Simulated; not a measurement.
# Molecular dynamics of Eu4Mg8H23, charge -1

Input file:

```yaml
accuracy: low
crystal:
  lattice:
    - [7.529737, 0.0, 0.0]
    - [0.0, 7.529737, 0.0]
    - [0.0, 0.0, 8.04966]
  atoms:
    - { symbol: Eu, position: [-0.00049458, -0.01614721, 0.00246707], spin: 7.0 }
    - { symbol: Mg, position: [0.26200996, 0.25820227, 0.73808456] }
    - { symbol: Mg, position: [0.23419314, 0.24202089, 0.271386] }
    - { symbol: H, position: [0.24622524, -0.02066854, 0.84261006] }
    - { symbol: H, position: [-0.01044509, 0.27427075, 0.84020349] }
    - { symbol: H, position: [0.26730736, 0.02637437, 0.19579391] }
    - { symbol: H, position: [-0.00462266, 0.23667838, 0.16856886] }
    - { symbol: H, position: [0.25466492, 0.30489174, -0.01803582] }
    - { symbol: H, position: [0.19334867, 0.20368676, 0.5009285] }
    - { symbol: Eu, position: [-0.00031666, 0.50307273, 0.00121352], spin: 7.0 }
    - { symbol: Mg, position: [0.2287255, 0.77823076, 0.70418764] }
    - { symbol: Mg, position: [0.26932765, 0.77083283, 0.30879819] }
    - { symbol: H, position: [0.24815119, 0.4892195, 0.7783768] }
    - { symbol: H, position: [-0.02822946, 0.78979771, 0.72298214] }
    - { symbol: H, position: [0.30998232, 0.56525788, 0.20396178] }
    - { symbol: H, position: [0.01508603, 0.7346283, 0.22054227] }
    - { symbol: H, position: [0.23072336, 0.79251193, 0.01593158] }
    - { symbol: H, position: [0.31392008, 0.79584358, 0.51485561] }
    - { symbol: Eu, position: [0.50057157, -0.0028507, 0.00062663], spin: 7.0 }
    - { symbol: Mg, position: [0.78126869, 0.27426995, 0.71605434] }
    - { symbol: Mg, position: [0.77069504, 0.24829521, 0.28056063] }
    - { symbol: H, position: [0.53905532, 0.10067943, 0.66657719] }
    - { symbol: H, position: [0.76206184, -0.00816427, 0.23342149] }
    - { symbol: H, position: [0.4886998, 0.22268909, 0.23004066] }
    - { symbol: H, position: [0.76684461, 0.23255953, -0.00101537] }
    - { symbol: H, position: [0.75379053, 0.20877085, 0.52211332] }
    - { symbol: Eu, position: [0.49327091, 0.50305891, -0.00607147], spin: 7.0 }
    - { symbol: Mg, position: [0.74138409, 0.75539021, 0.71250488] }
    - { symbol: Mg, position: [0.75129256, 0.74879913, 0.28446555] }
    - { symbol: H, position: [0.77166456, 0.51963183, 0.77391595] }
    - { symbol: H, position: [0.5014679, 0.78972833, 0.80013318] }
    - { symbol: H, position: [0.72956291, 0.49845162, 0.18942163] }
    - { symbol: H, position: [0.51425402, 0.78453143, 0.17726166] }
    - { symbol: H, position: [0.76066524, 0.76020049, 0.01667172] }
    - { symbol: H, position: [0.73853715, 0.80460627, 0.49201496] }
magnetization:
  spin_polarized: true
total_charge: -1
basis:
  ecutwfc: 420.0
kpoints:
  mp_grid: { grid: [2, 2, 2] }
hamiltonian:
  xc: pbesol
scf:
  occupations: { method: fermi_dirac, width: 0.05 }
  lower_state_search: "off"
md:
  timestep: 0.75
  n_steps: 80
  ensemble: nvt_langevin
  temperature: 1440.0
  initial_velocities: maxwell_boltzmann
  seed: 664952
  friction: 0.01
```

Launched with:

```bash
$ dft run input.yaml --threads 4 --pin off --max-ram 10240MiB --backend cpu --events-out ev --progress --plain --runs-dir out
```

It goes on from the last frame of an earlier run, with new velocities.

Output, in part (one step line in 3):

```
md step     0: t =     0.00 fs  T =  1398.9 K  F+E_penalty+E_count = -50314.73586552 eV  E_kin = 6.328570 eV  (30 SCF iters)
md step     3: t =     2.25 fs  T =  1423.4 K  F+E_penalty+E_count = -50314.59996112 eV  E_kin = 6.439713 eV  (15 SCF iters)
md step     6: t =     4.50 fs  T =  1429.7 K  F+E_penalty+E_count = -50314.27908438 eV  E_kin = 6.468117 eV  (15 SCF iters)
md step     9: t =     6.75 fs  T =  1374.5 K  F+E_penalty+E_count = -50313.91435970 eV  E_kin = 6.218482 eV  (15 SCF iters)
md step    12: t =     9.00 fs  T =  1355.0 K  F+E_penalty+E_count = -50313.59410288 eV  E_kin = 6.130212 eV  (16 SCF iters)
md step    15: t =    11.25 fs  T =  1298.2 K  F+E_penalty+E_count = -50313.57088056 eV  E_kin = 5.872989 eV  (16 SCF iters)
md step    18: t =    13.50 fs  T =  1374.9 K  F+E_penalty+E_count = -50313.82242169 eV  E_kin = 6.220168 eV  (16 SCF iters)
md step    21: t =    15.75 fs  T =  1435.5 K  F+E_penalty+E_count = -50313.85003088 eV  E_kin = 6.494266 eV  (16 SCF iters)
md step    24: t =    18.00 fs  T =  1285.3 K  F+E_penalty+E_count = -50313.11160133 eV  E_kin = 5.814651 eV  (17 SCF iters)
md step    27: t =    20.25 fs  T =  1025.3 K  F+E_penalty+E_count = -50311.98697538 eV  E_kin = 4.638677 eV  (16 SCF iters)
md step    30: t =    22.50 fs  T =   974.4 K  F+E_penalty+E_count = -50311.75835208 eV  E_kin = 4.408300 eV  (14 SCF iters)
md step    33: t =    24.75 fs  T =  1373.0 K  F+E_penalty+E_count = -50313.17775836 eV  E_kin = 6.211800 eV  (18 SCF iters)
md step    36: t =    27.00 fs  T =  1824.6 K  F+E_penalty+E_count = -50314.59797482 eV  E_kin = 8.254836 eV  (17 SCF iters)
md step    39: t =    29.25 fs  T =  1819.6 K  F+E_penalty+E_count = -50314.59915142 eV  E_kin = 8.231873 eV  (18 SCF iters)
md step    42: t =    31.50 fs  T =  1520.7 K  F+E_penalty+E_count = -50313.55767818 eV  E_kin = 6.879764 eV  (17 SCF iters)
md step    45: t =    33.75 fs  T =  1351.5 K  F+E_penalty+E_count = -50312.53772081 eV  E_kin = 6.114242 eV  (17 SCF iters)
md step    48: t =    36.00 fs  T =  1472.4 K  F+E_penalty+E_count = -50312.79186728 eV  E_kin = 6.661284 eV  (17 SCF iters)
md step    51: t =    38.25 fs  T =  1684.4 K  F+E_penalty+E_count = -50313.48249494 eV  E_kin = 7.620364 eV  (18 SCF iters)
md step    54: t =    40.50 fs  T =  1742.8 K  F+E_penalty+E_count = -50313.49554634 eV  E_kin = 7.884544 eV  (18 SCF iters)
md step    57: t =    42.75 fs  T =  1707.8 K  F+E_penalty+E_count = -50312.84534690 eV  E_kin = 7.726208 eV  (17 SCF iters)
md step    60: t =    45.00 fs  T =  1370.3 K  F+E_penalty+E_count = -50311.98911665 eV  E_kin = 6.199398 eV  (17 SCF iters)
md step    63: t =    47.25 fs  T =  1394.1 K  F+E_penalty+E_count = -50311.64172130 eV  E_kin = 6.306965 eV  (16 SCF iters)
md step    66: t =    49.50 fs  T =  1563.4 K  F+E_penalty+E_count = -50312.37876962 eV  E_kin = 7.072990 eV  (18 SCF iters)
md step    69: t =    51.75 fs  T =  1712.5 K  F+E_penalty+E_count = -50313.41808368 eV  E_kin = 7.747686 eV  (17 SCF iters)
md step    72: t =    54.00 fs  T =  1748.7 K  F+E_penalty+E_count = -50313.71560712 eV  E_kin = 7.911208 eV  (17 SCF iters)
md step    75: t =    56.25 fs  T =  1714.5 K  F+E_penalty+E_count = -50313.27154192 eV  E_kin = 7.756599 eV  (15 SCF iters)
md step    78: t =    58.50 fs  T =  1613.3 K  F+E_penalty+E_count = -50312.68653690 eV  E_kin = 7.298865 eV  (15 SCF iters)
md step    80: t =    60.00 fs  T =  1575.7 K  F+E_penalty+E_count = -50312.52049174 eV  E_kin = 7.128690 eV  (17 SCF iters)
```

All steps were run. The mean temperature of the second half is 10 % above the set value. A run of 0.06 ps of so small a system gives no equilibrium averages. Limits of this set-up: coarse k mesh, low accuracy level, charged cell in a uniform background, uncorrected.

Mean squared displacements from the first frame to the last, about the centre of mass: Eu 0.07 Å², Mg 0.19 Å², H 0.66 Å².

Last frame:

```xyz
35
Lattice="7.5297 0.0000 0.0000 0.0000 7.5297 0.0000 0.0000 0.0000 8.0497" Properties=species:S:1:pos:R:3
Eu -0.033 0.090 -0.130
Mg 1.966 1.985 5.699
Mg 2.261 1.490 2.415
H 2.304 0.034 6.181
H 0.200 1.789 6.115
H 2.117 -0.267 1.972
H 0.384 2.034 1.864
H 2.527 1.736 0.307
H 2.711 1.784 4.264
Eu 0.095 3.621 -0.091
Mg 1.998 5.944 6.037
Mg 1.665 5.555 2.285
H 1.991 3.679 6.479
H 0.158 6.185 6.063
H 2.011 3.676 1.978
H -0.146 5.552 1.294
H 2.035 5.698 0.372
H 2.150 4.921 4.046
Eu 3.854 -0.145 0.035
Mg 5.622 2.506 5.801
Mg 5.580 1.966 2.048
H 3.982 2.163 6.786
H 5.373 -0.001 1.703
H 4.115 2.115 1.401
H 5.603 2.283 -0.286
H 5.772 2.068 4.026
Eu 3.846 3.852 0.334
Mg 5.580 6.098 5.862
Mg 5.626 5.782 2.405
H 5.825 3.969 6.402
H 3.645 5.583 6.390
H 6.199 4.106 1.754
H 4.230 5.438 1.573
H 5.535 6.406 -0.435
H 5.931 6.952 4.180
```

The run took 30 min on 4 threads of Intel(R) Xeon(R) 6975P-C (Granite Rapids), on a shared host, peak memory 1.9 GiB.
